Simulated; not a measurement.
**YSn3: stress in a strained cell**

YSn3 is deformed so: zz strain of +1 %. What stress and forces result, by LAPW, PAW and all-electron datasets made for the crystal?

Computed with an electronic-structure code (DFT PBEsol, scalar-relativistic, unless a step's input says otherwise).

## Step 1: The structure to begin with

The structure is cubic, space group Pm-3m (No. 221). The conventional cell has a = 4.666 Å, b = 4.666 Å, c = 4.666 Å, α = 90.00°, β = 90.00°, γ = 90.00°. Around Y (site symmetry m-3m) lie 12 Sn at 3.30 Å. Around Sn (site symmetry 4/mmm) lie 4 Y at 3.30 Å and 8 Sn at 3.30 Å.

As a file:

```cif
data_structure
_symmetry_space_group_name_H-M 'P 1'
_symmetry_Int_Tables_number 1
_cell_length_a 4.6660
_cell_length_b 4.6660
_cell_length_c 4.6660
_cell_angle_alpha 90.000
_cell_angle_beta 90.000
_cell_angle_gamma 90.000
_cell_volume 101.59
loop_
_atom_site_label
_atom_site_type_symbol
_atom_site_fract_x
_atom_site_fract_y
_atom_site_fract_z
_atom_site_occupancy
Y1 Y 0.00000 0.00000 0.00000 1
Sn1 Sn 0.00000 0.50000 0.50000 1
Sn2 Sn 0.50000 0.00000 0.50000 1
Sn3 Sn 0.50000 0.50000 0.00000 1
```

Atoms are numbered in the order of the input: Y1, Sn2, Sn3, Sn4.

## Step 2: After the deformation

Space group Pm-3m before, P4/mmm after.

## Step 3: Full-potential LAPW

input.yaml reads:

```yaml
crystal:
  lattice:
    - [4.666, 0.0, 0.0]
    - [0.0, 4.666, 0.0]
    - [0.0, 0.0, 4.71266]
  atoms:
    - { symbol: "Y", position: [0.0, 0.0, 0.0] }
    - { symbol: Sn, position: [0.0, 0.5, 0.5] }
    - { symbol: Sn, position: [0.5, 0.0, 0.5] }
    - { symbol: Sn, position: [0.5, 0.5, 0.0] }
kpoints:
  mp_grid: { grid: [8, 8, 8] }
  band_path:
    path:
      - [0.0, 0.0, 0.0]
      - [0.0, 0.5, 0.0]
      - [0.5, 0.5, 0.0]
      - [0.0, 0.0, 0.0]
      - [0.0, 0.0, 0.5]
      - [0.0, 0.5, 0.5]
      - [0.5, 0.5, 0.5]
      - [0.0, 0.0, 0.5]
      - [0.0, 0.5, 0.0]
    npoints: 5
scf:
  occupations: { method: fermi_dirac, width: 0.05 }
hamiltonian:
  xc: pbesol
  pseudopotentials: { kind: all_electron, lapw: { basis_error: 0.001 } }
output:
  forces: true
  stress: true
  eigenvalues: true
```

Run with:

```sh
$ dft run input.yaml --threads 1 --pin off --max-ram 4096MiB --backend cpu --events-out ev --progress --plain --runs-dir out
```

Standard output, cut to the lines that bear on the results:

```text
LAPW: plane waves up to 6.653 Å⁻¹, error target 1.0e-3 eV per atom; small_component_spin mean_spin; Y in spheres of 1.650 Å, 21 of its electrons in bands, Dirac shells []; Sn in spheres of 1.650 Å, 22 of its electrons in bands, Dirac shells []
[...]
Pseudopotentials: kind: all_electron
Pseudopotential: Y, LAPW, valence charge 21, Koelling and Harmon's equation, gaussian nucleus
Pseudopotential: Sn, LAPW, valence charge 22, Koelling and Harmon's equation, gaussian nucleus
Functional definition: PBEsol
[...]
Crystal: 4 atoms, lattice volume = 102.602 Å³
Basis set: ecut = 168.6530473380184 eV, 485 PW (Γ), exchange–correlation at level 2
Bands: 53, of which v1, the nominal top of the filled ones, is band 44 counted from 1 (43 counted from 0)
Symmetry: 16 space group operations
Space group: P4/mmm (ITA 123), of the structure as read, at distance tolerance 4.7e-5 Å
k-points: 75 of 512
[...]
SCF iter   1: F=—  HF=-596112.979079 eV  |F-HF|=—  |Δ(HF+E_count)|=         —  Δρ=9.21e-3  dr2=1.47e-1  ethr=1.68e-4  ⟨swp⟩=3.0  Hψ=25616  notcnv=0
[...]
the basis was enlarged: its passes take 125.1 KiB over the memory plan, 1 of 1 planned eigensolver slots
[...]
SCF iter  11: F=-596112.832387 eV  HF=-596112.832387 eV  |F-HF|=3.14e-8  |Δ(HF+E_count)|=   2.44e-9  Δρ=1.67e-6  dr2=7.75e-9  ethr=4.02e-11  ⟨swp⟩=2.7  Hψ=12187  notcnv=0
[...]
NSCF: frozen V_eff on 41 k-points
SCF converged after 11 iterations
Free energy (F): -596112.832387 eV
[...]
E sigma→0 (E₀):  -596112.822070 eV
Entropy (-TS):   -0.020634 eV (-5.159 meV/atom)
Fermi energy:    14.842557 eV
[...]
--- Forces (eV/Å), atoms counted from 1 ---
  atom   1  Y      0.00000000     0.00000000     0.00000000
  atom   2  Sn    -0.00000000     0.00000000     0.00000000
  atom   3  Sn    -0.00000000    -0.00000000     0.00000000
  atom   4  Sn     0.00000000    -0.00000000    -0.00000000
[...]
--- Stress (GPa, compression-positive) ---
       -1.410563      -0.000000      -0.000000
       -0.000000      -1.410563      -0.000000
       -0.000000      -0.000000      -1.454463
  P = ⅓ Tr σ = -1.4252 GPa (-14.252 kbar)
--- Band table (eV; the first three rows and the last of 75) ---
[...]
```

Wall time 1.8 min (1 thread of Arm Neoverse V1, shared host); peak memory 0.7 GiB.

This run gives: pressure -1.43 GPa; no gap.

## Step 4: Frozen-core PAW

input.yaml reads:

```yaml
crystal:
  lattice:
    - [4.666, 0.0, 0.0]
    - [0.0, 4.666, 0.0]
    - [0.0, 0.0, 4.71266]
  atoms:
    - { symbol: "Y", position: [0.0, 0.0, 0.0] }
    - { symbol: Sn, position: [0.0, 0.5, 0.5] }
    - { symbol: Sn, position: [0.5, 0.0, 0.5] }
    - { symbol: Sn, position: [0.5, 0.5, 0.0] }
kpoints:
  mp_grid: { grid: [8, 8, 8] }
scf:
  occupations: { method: fermi_dirac, width: 0.05 }
hamiltonian:
  xc: pbesol
  pseudopotentials: { kind: paw }
output:
  forces: true
  stress: true
  eigenvalues: true
  efg: { contact_densities: true }
  write_density: true
  write_potential: true
  elf: true
  volumetric_format: npy
```

Run with:

```sh
$ dft run input.yaml --threads 1 --pin off --max-ram 4096MiB --backend cpu --events-out ev --progress --plain --runs-dir out
```

Standard output, cut to the lines that bear on the results:

```text
Y, Sn: output.efg is read without spin–orbit coupling, which moves field gradients at and beside such atoms by some per cent and up to a factor of two; PAW files take it under magnetization.noncollinear and magnetization.spin_orbit
[...]
Pseudopotentials: kind: paw
Pseudopotential: Y, paw, valence charge 11, recommended cutoff 420 eV (normal)
Pseudopotential: Sn, paw, valence charge 14, recommended cutoff 420 eV (normal)
Functional definition: PBEsol
[...]
Crystal: 4 atoms, lattice volume = 102.602 Å³
Basis set: ecut = 420 eV, 1983 PW (Γ), exchange–correlation on 64×64×64 points (8 copies of the dense FFT grid, shifted against one another)
Bands: 32, of which v1, the nominal top of the filled ones, is band 27 counted from 1 (26 counted from 0)
Symmetry: 16 space group operations
Space group: P4/mmm (ITA 123), of the structure as read, at distance tolerance 4.7e-5 Å
k-points: 75 of 512
[...]
--- Stress (GPa, compression-positive) ---
       -1.412614      -0.000000      -0.000000
       -0.000000      -1.412614      -0.000000
       -0.000000      -0.000000      -1.456537
  P = ⅓ Tr σ = -1.4273 GPa (-14.273 kbar)
--- PAW observables at the nuclei: V_zz in 10²¹ V/m², potentials from the cell's mean, atoms counted from 1 ---
  atom   1  Y  V_zz =    +0.160581   η = 0.0000   by run symmetry: allowed
            electrostatic potential = -5717.697461 V   contact ρ = 443145.691684 e/Å³
  atom   2  Sn V_zz =   +13.980554   η = 0.0168   by run symmetry: allowed
            electrostatic potential = -8175.579956 V   contact ρ = 1234621.444219 e/Å³
  atom   3  Sn V_zz =   +13.980554   η = 0.0168   by run symmetry: allowed
            electrostatic potential = -8175.579956 V   contact ρ = 1234621.444219 e/Å³
  atom   4  Sn V_zz =   +14.919125   η = 0.0000   by run symmetry: allowed
            electrostatic potential = -8175.592067 V   contact ρ = 1234621.784524 e/Å³
--- Band table (eV; the first three rows and the last of 75) ---
[...]
```

It took 21 s on 1 thread of Arm Neoverse V1, shared host; peak memory 0.53 GiB.

In short: pressure -1.43 GPa; no gap; Vzz Y1 0.16 (η = 0.00), Sn2 13.98 (η = 0.02), Sn4 14.92 (η = 0.00) (10²¹ V/m²).

Density in a lattice plane of the grid's cell (edges 4.67 and 4.71 Å, at 0.000 of the third edge), which holds Y and Sn.

Ten even steps from ' ' (0.07 e/Å³) to '@' (16.58 e/Å³):
```
::::::..                                  ..::::
......                                      ....
....                                          ..
                                                
                                                
                                                
                      ......                    
                    ..------..                  
                  ..--**##**--..                
                  ::==%%@@%%==::                
                  ..--**##**--..                
                    ..------..                  
                      ......                    
                                                
                                                
                                                
....                                          ..
......                                      ....
::::::..                                  ..::::
..::::..                                  ..::::
```
Columns run along the first of these edges and rows up along the second, over one cell in 24 and 20 even steps from the bottom left corner. Atoms in the plane (fractional): Y at (0.00, 0.00), Sn at (0.50, 0.50).

ELF in the same plane.

Values, 12 rows by 12 columns:
```
0.77 0.85 0.73 0.12 0.10 0.20 0.23 0.20 0.10 0.12 0.73 0.85
0.81 0.73 0.29 0.11 0.28 0.40 0.41 0.40 0.28 0.11 0.29 0.73
0.16 0.11 0.11 0.31 0.48 0.41 0.37 0.41 0.48 0.31 0.11 0.11
0.07 0.10 0.28 0.48 0.37 0.33 0.29 0.33 0.37 0.48 0.28 0.10
0.14 0.20 0.40 0.40 0.33 0.10 0.02 0.10 0.33 0.40 0.40 0.20
0.16 0.23 0.41 0.37 0.29 0.02 0.00 0.02 0.29 0.37 0.41 0.23
0.14 0.20 0.40 0.40 0.33 0.10 0.02 0.10 0.33 0.40 0.40 0.20
0.07 0.10 0.28 0.48 0.37 0.33 0.29 0.33 0.37 0.48 0.28 0.10
0.16 0.11 0.11 0.31 0.48 0.41 0.37 0.41 0.48 0.31 0.11 0.11
0.81 0.73 0.29 0.11 0.28 0.40 0.41 0.40 0.28 0.11 0.29 0.73
0.77 0.85 0.73 0.12 0.10 0.20 0.23 0.20 0.10 0.12 0.73 0.85
0.33 0.77 0.81 0.17 0.07 0.14 0.17 0.14 0.07 0.17 0.81 0.77
```
Columns run along the first of these edges and rows up along the second, over one cell in 12 and 12 even steps from the bottom left corner. Atoms in the plane (fractional): Y at (0.00, 0.00), Sn at (0.50, 0.50).

Both are smooth fields of the valence electrons: close to the nuclei they are not physical.

Maxima of ELF outside the ion cores: 0.49 on the Sn–Y line, 1.4 Å from Sn; 0.48 beside Sn, off the lines to its neighbours, 1.4 Å from Sn.

## Step 5: All-electron PAW on datasets made for the crystal

input.yaml: that of step 4 with these lines changed.

```diff
@@ -16,3 +16,3 @@
   xc: pbesol
-  pseudopotentials: { kind: paw }
+  pseudopotentials: { kind: all_electron, datasets: crystal }
 output:
@@ -22,5 +22 @@
   efg: { contact_densities: true }
-  write_density: true
-  write_potential: true
-  elf: true
-  volumetric_format: npy
```

Run with:

```sh
$ dft run input.yaml --threads 1 --pin off --max-ram 4096MiB --backend cpu --events-out ev --progress --plain --runs-dir out
```

Standard output, cut to the lines that bear on the results:

```text
[...]
Y, Sn: output.efg is read without spin–orbit coupling, which moves field gradients at and beside such atoms by some per cent and up to a factor of two; PAW files take it under magnetization.noncollinear and magnetization.spin_orbit
[...]
Pseudopotentials: kind: all_electron
Pseudopotential: Y, paw, valence charge 11, recommended cutoff 260 eV (normal), Koelling and Harmon's equation, gaussian nucleus
Pseudopotential: Sn, paw, valence charge 14, recommended cutoff 260 eV (normal), Koelling and Harmon's equation, gaussian nucleus
Functional definition: PBEsol
[...]
Crystal: 4 atoms, lattice volume = 102.602 Å³
Basis set: ecut = 260 eV, 973 PW (Γ), exchange–correlation on 50×50×50 points (8 copies of the dense FFT grid, shifted against one another)
Bands: 32, of which v1, the nominal top of the filled ones, is band 27 counted from 1 (26 counted from 0)
[...]
--- Stress (GPa, compression-positive) ---
       -1.412067      -0.000000      -0.000000
       -0.000000      -1.412067      -0.000000
       -0.000000      -0.000000      -1.455849
  P = ⅓ Tr σ = -1.4267 GPa (-14.267 kbar)
--- PAW observables at the nuclei: V_zz in 10²¹ V/m², potentials from the cell's mean, atoms counted from 1 ---
  atom   1  Y  V_zz =    +0.158812   η = 0.0000   by run symmetry: allowed
            electrostatic potential = -5715.825770 V   contact ρ = 443210.506930 e/Å³
  atom   2  Sn V_zz =   +14.093162   η = 0.0167   by run symmetry: allowed
            electrostatic potential = -8173.646077 V   contact ρ = 1234521.224187 e/Å³
  atom   3  Sn V_zz =   +14.093162   η = 0.0167   by run symmetry: allowed
            electrostatic potential = -8173.646077 V   contact ρ = 1234521.224174 e/Å³
  atom   4  Sn V_zz =   +15.034619   η = 0.0000   by run symmetry: allowed
            electrostatic potential = -8173.658195 V   contact ρ = 1234521.560892 e/Å³
--- Band table (eV; the first three rows and the last of 75) ---
[...]
```

It took 37 s on 1 thread of Arm Neoverse V1, shared host; peak memory 0.75 GiB.

Result: pressure -1.43 GPa; no gap; Vzz Y1 0.16 (η = 0.00), Sn2 14.09 (η = 0.02), Sn4 15.03 (η = 0.00) (10²¹ V/m²).

## Step 6: Side by side

Stress (GPa, compression positive):

| method | xx | yy | zz | yz | xz | xy |
| --- | --- | --- | --- | --- | --- | --- |
| LAPW | -1.41 | -1.41 | -1.45 | 0.00 | 0.00 | 0.00 |
| PAW | -1.41 | -1.41 | -1.46 | 0.00 | 0.00 | 0.00 |
| crystal datasets | -1.41 | -1.41 | -1.46 | 0.00 | 0.00 | 0.00 |

| method | pressure (GPa) | Vzz Y1 (10²¹ V/m²) | Vzz Sn2 (10²¹ V/m²) | Vzz Sn4 (10²¹ V/m²) | SCF cycles, by the record's count |
| --- | --- | --- | --- | --- | --- |
| LAPW | -1.43 | – | – | – | 11 |
| PAW | -1.43 | 0.16 | 13.98 | 14.92 | 6 |
| crystal datasets | -1.43 | 0.16 | 14.09 | 15.03 | 9 |

## Step 7: Outcome

```
                                 quantity                                              value
                                 pressure  LAPW -1.43, PAW -1.43, crystal datasets -1.43 GPa
largest shear or deviatoric stress (LAPW)                                           0.03 GPa
```

What this shows: The largest part of the stress beyond the pressure is 0.03 GPa in size, in the zz component; the atoms are carried along and not relaxed. No run of the undeformed cell stands beside it, so pressure and stress hold what the given cell had before the change, as far as its symmetry allows. PAW: stress within 0.01 GPa of LAPW. Crystal datasets: stress within 0.01 GPa of LAPW.
